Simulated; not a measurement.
# NaW: one candidate of a structure search, part 2 of 2

Aim: relax a trial structure of NaW and see where it ends.

DFT PBE, scalar-relativistic, plane waves, PAW. Earlier steps stand in the parts before.

### 4 Full relaxation

The end of the coarse run is made exact in the group found at a tolerance of 0.06 Å and reduced to its primitive cell.

Contents of input.yaml:

```yaml
crystal:
  lattice:
    - [0.0, 2.7061245034, 2.7061245034]
    - [2.7061245034, 0.0, 2.7061245034]
    - [2.7061245034, 2.7061245034, 0.0]
  atoms:
    - { symbol: Na, position: [0.0, 0.0, 0.0] }
    - { symbol: W, position: [0.5, 0.5, 0.5] }
basis:
  ecutwfc: 420
kpoints:
  mp_grid: { grid: [18, 18, 18] }
hamiltonian:
  xc: pbe
scf:
  occupations: { method: gaussian, width: 0.1 }
output:
  forces: true
  stress: true
  eigenvalues: true
  write_density: true
  write_potential: true
  elf: true
  volumetric_format: npy
relax:
  adjacent_minimum: "off"
  f_tol: 0.01
  max_steps: 80
  cell: { stress_tol: 0.05 }
```

Run with:

```sh
> dft run input.yaml --threads 1 --pin off --max-ram 2560MiB --backend cpu --events-out ev --progress --plain --runs-dir out
```

Output, shortened:

```text
Warning: RAYON_NUM_THREADS=1 ignored (pool sized by the plan → 1); use --threads N
[...]
Pseudopotentials: kind: paw
Pseudopotential: Na, paw, valence charge 9, recommended cutoff 420 eV (normal), Na.paw
Pseudopotential: W, paw, valence charge 14, recommended cutoff 420 eV (normal), W.paw
Functional definition: PBE
[...]
Crystal: 2 atoms, lattice volume = 39.634 Å³
Basis set: ecut = 420 eV, 749 PW (Γ), exchange–correlation on 54×54×54 points (8 copies of the dense FFT grid, shifted against one another)
Bands: 16, of which v1, the nominal top of the filled ones, is band 12 counted from 1 (11 counted from 0)
Symmetry: 48 space group operations
Space group: Fm-3m (ITA 225), of the structure as read, at distance tolerance 3.4e-5 Å
k-points: 195 of 5832
[...]
SCF iter   1: F=—  HF=-11864.808828 eV  |F-HF|=—  |Δ(HF+E_count)|=         —  Δρ=8.19e-3  dr2=3.92e-2  ethr=1.77e-3  ⟨swp⟩=5.0  Hψ=14344  notcnv=0
[...]
--- Stress (GPa, compression-positive) ---
       -0.003712      -0.000000      -0.000000
       -0.000000      -0.003712      -0.000000
       -0.000000      -0.000000      -0.003712
  P = ⅓ Tr σ = -0.0037 GPa (-0.037 kbar)
--- Band table (eV; the first three rows and the last of 195) ---
  k-point 0: bands = ["-63.7529", "-40.6219", "-27.9446", "-27.9446", "-27.9446", "-12.5745", "-12.5745", "-12.5745", "4.5953", "9.7806", "9.7806", "9.7806", "10.4019", "10.4019", "19.6825", "21.3428"]
[...]
--- Relaxed structure (2 steps of the walk, 2 accepted, 1 SCFs on fresh bases) ---
  F+E_penalty+E_count = -11864.79950528 eV   max|allowed force component| = 1.581e-29 eV/Å   (the final SCF, on the basis selected at the relaxed cell)
  cell:  # Å, volume = 39.9332 Å³
    - [7.643058049343386e-35, 2.712905388078715, 2.712905388078715]
    - [2.712905388078715, 1.2738430082238973e-34, 2.712905388078715]
    - [2.712905388078715, 2.712905388078715, -2.547686016447795e-34]
  atoms:
    - { symbol: Na, position: [-1.4826938101944619e-36, 1.2973570839201541e-36, 3.150724346663231e-36] }
    - { symbol: W, position: [0.5, 0.5, 0.5] }
```

Wall time 17 s (1 thread of Arm Neoverse V2, shared host); peak memory 0.4 GiB.

Step by step:

```
step  E - E(step 1) (eV/cell)  largest force component (eV/Å)  pressure (GPa)  volume (Å³)
   1                   0.0000                          0.0000            0.43        39.63
   2                  -0.0004                          0.0000            0.00        39.93
   3                  -0.0004                          0.0000            0.00        39.93
```

Step 1 is the start. Step 3 repeats the geometry before it on a plane-wave basis chosen anew for that cell, so its energy need not be comparable with the rows above.

Lengths and angles in the start's conventional setting:

|  | before | after | change |
| --- | --- | --- | --- |
| a (Å) | 5.412 | 5.426 | +0.3 % |
| b (Å) | 5.412 | 5.426 | +0.3 % |
| c (Å) | 5.412 | 5.426 | +0.3 % |
| volume (Å³/atom) | 19.82 | 19.97 | +0.8 % |
| shortest distance (Å) | 2.706 | 2.713 | +0.3 % |
| space group (0.01 Å) | Fm-3m | Fm-3m | same |

Forces and stress were held to the start's 48 operations: a distortion of lower symmetry was not tested.

The maps below are laid out on this run's own conventional cell (a, b, c = 5.426, 5.426, 5.426 Å).

Density in a lattice plane of the grid's cell (edges 5.43 and 5.43 Å, at 0.000 of the third edge), which holds Na and W.

Values in e/Å³, 12 rows by 12 columns:
```
 7.07  1.90  0.16  0.17  0.68  3.31  4.88  3.30  0.68  0.17  0.16  1.91
 0.27  0.16  0.11  0.14  0.25  0.68  1.18  0.68  0.25  0.14  0.11  0.16
 0.20  0.17  0.14  0.13  0.14  0.17  0.20  0.17  0.14  0.12  0.14  0.17
 1.18  0.68  0.25  0.14  0.11  0.16  0.27  0.16  0.11  0.14  0.25  0.68
 4.88  3.31  0.68  0.17  0.16  1.90  7.07  1.91  0.16  0.17  0.68  3.30
 3.60  4.88  1.18  0.20  0.27  7.07 20.78  7.07  0.27  0.20  1.18  4.88
 4.88  3.30  0.68  0.17  0.16  1.91  7.07  1.90  0.16  0.17  0.68  3.31
 1.18  0.68  0.25  0.14  0.11  0.16  0.27  0.16  0.11  0.14  0.25  0.68
 0.20  0.17  0.14  0.12  0.14  0.17  0.20  0.17  0.14  0.13  0.14  0.17
 0.27  0.16  0.11  0.14  0.25  0.68  1.18  0.68  0.25  0.14  0.11  0.16
 7.07  1.91  0.16  0.17  0.68  3.30  4.88  3.31  0.68  0.17  0.16  1.90
20.78  7.07  0.27  0.20  1.18  4.88  3.60  4.88  1.18  0.20  0.27  7.07
```
Columns run along the first of these edges and rows up along the second, over one cell in 12 and 12 even steps from the bottom left corner. Atoms in the plane (fractional): Na at (0.00, 0.00), Na at (0.50, 0.50), W at (0.00, 0.50), W at (0.50, 1.00).

ELF in the same plane.

Ten even steps from '0' (0.00) to '9' (0.70):
```
568511335896469853311586
875202334699999643320257
321014543357875334542012
011246654333433345664211
223457775432223456765432
433345664211011246654333
875334541012321024543357
999643320257875202334699
469853311586568511335896
028963211674247611236982
469853311586568511335896
999643320257875202334699
875334542012321014543357
433345664211011246654333
223456765432223457775432
011246654333433345664211
321024543357875334541012
875202334699999643320257
568511335896469853311586
247611236982028963211674
```
Columns run along the first of these edges and rows up along the second, over one cell in 24 and 20 even steps from the bottom left corner. Atoms in the plane (fractional): Na at (0.00, 0.00), Na at (0.50, 0.50), W at (0.00, 0.50), W at (0.50, 1.00).

Both are smooth fields of the valence electrons: close to the nuclei they are not physical.

Outside the cores ELF peaks at 0.54 between the atoms, 1.9 Å from W.

### 5 Changing settings: accuracy low, ecutwfc left out

Contents of input.yaml:

```yaml
crystal:
  lattice:
    - [0.0, 2.7129053881, 2.7129053881]
    - [2.7129053881, 0.0, 2.7129053881]
    - [2.7129053881, 2.7129053881, 0.0]
  atoms:
    - { symbol: Na, position: [0.0, 0.0, 0.0] }
    - { symbol: W, position: [0.5, 0.5, 0.5] }
kpoints:
  mp_grid: { grid: [18, 18, 18] }
hamiltonian:
  xc: pbe
scf:
  occupations: { method: gaussian, width: 0.1 }
output:
  forces: true
  eigenvalues: true
  stress: true
accuracy: low
```

Run with:

```sh
> dft run input.yaml --threads 1 --pin off --max-ram 2560MiB --backend cpu --events-out ev --progress --plain --runs-dir out
```

Output, shortened:

```text
Warning: RAYON_NUM_THREADS=1 ignored (pool sized by the plan → 1); use --threads N
[...]
Pseudopotentials: kind: paw
Pseudopotential: Na, paw, valence charge 9, recommended cutoff 420 eV (normal), Na.paw
Pseudopotential: W, paw, valence charge 14, recommended cutoff 420 eV (normal), W.paw
Functional definition: PBE
[...]
Crystal: 2 atoms, lattice volume = 39.933 Å³
Basis set: ecut = 420 eV, 749 PW (Γ), exchange–correlation on 54×54×54 points (8 copies of the dense FFT grid, shifted against one another)
Bands: 16, of which v1, the nominal top of the filled ones, is band 12 counted from 1 (11 counted from 0)
Symmetry: 48 space group operations
Space group: Fm-3m (ITA 225), of the structure as read, at distance tolerance 3.4e-5 Å
k-points: 195 of 5832
[...]
SCF iter   1: F=—  HF=-11864.809173 eV  |F-HF|=—  |Δ(HF+E_count)|=         —  Δρ=8.01e-3  dr2=3.89e-2  ethr=1.77e-3  ⟨swp⟩=5.0  Hψ=14273  notcnv=0
[...]
SCF iter   7: F=-11864.799505 eV  HF=-11864.799505 eV  |F-HF|=5.89e-10  |Δ(HF+E_count)|=   2.10e-8  Δρ=4.16e-6  dr2=5.04e-9  ethr=4.35e-10  ⟨swp⟩=4.7  Hψ=10532  notcnv=0
[...]
SCF converged after 7 iterations
Free energy (F): -11864.799505 eV
[...]
E sigma→0 (E₀):  -11864.790944 eV
Entropy (-TS):   -0.017123 eV (-8.562 meV/atom)
Fermi energy:    10.330520 eV
[...]
--- Forces (eV/Å), atoms counted from 1 ---
  atom   1  Na    -0.00000000     0.00000000    -0.00000000
  atom   2  W      0.00000000    -0.00000000     0.00000000
[...]
--- Stress (GPa, compression-positive) ---
       -0.003548       0.000000       0.000000
        0.000000      -0.003548       0.000000
        0.000000      -0.000000      -0.003548
  P = ⅓ Tr σ = -0.0035 GPa (-0.035 kbar)
--- Band table (eV; the first three rows and the last of 195) ---
  k-point 0: bands = ["-63.7529", "-40.6220", "-27.9446", "-27.9446", "-27.9446", "-12.5746", "-12.5746", "-12.5746", "4.5953", "9.7806", "9.7806", "9.7806", "10.4019", "10.4019", "19.6825", "21.3428"]
[...]
```

Wall time 4.6 s (1 thread of Arm Neoverse V2, shared host); peak memory 0.37 GiB.

```csv
run,ending,energy change,pressure (GPa),gap (eV),force (eV/Å),cycles,time
step 4,converged,0,0.0,0.00,0.00,-,17 s
variant,converged,0.0 meV/atom,0.0,0.00,0.00,7,4.6 s
```

The changed keys (accuracy and ecutwfc) make no visible difference here (energy 0.0 meV/atom).

### 6 What came out

What follows sums up all 2 parts. Changes of volume or cell count from the first structure of part 1.

| quantity | value |
| --- | --- |
| symmetry at the end (tolerance 0.05 Å) | space group Fm-3m (No. 225) |
| conventional cell | a = 5.426 Å, b = 5.426 Å, c = 5.426 Å, α = 90.00°, β = 90.00°, γ = 90.00° |
| volume | 19.97 Å³/atom |
| energy over the elements | +3.22 eV/atom |
| gap on the mesh | none (metal) |

In words: The space group Fm-3m (No. 225) is kept, and the volume per atom grows by 25.1 % from the first guess. The formation energy is positive, so the separate elements lie lower. No finished test with a distortion of lower symmetry is shown, so the end may be a saddle point. Spin-orbit coupling is left out for W.
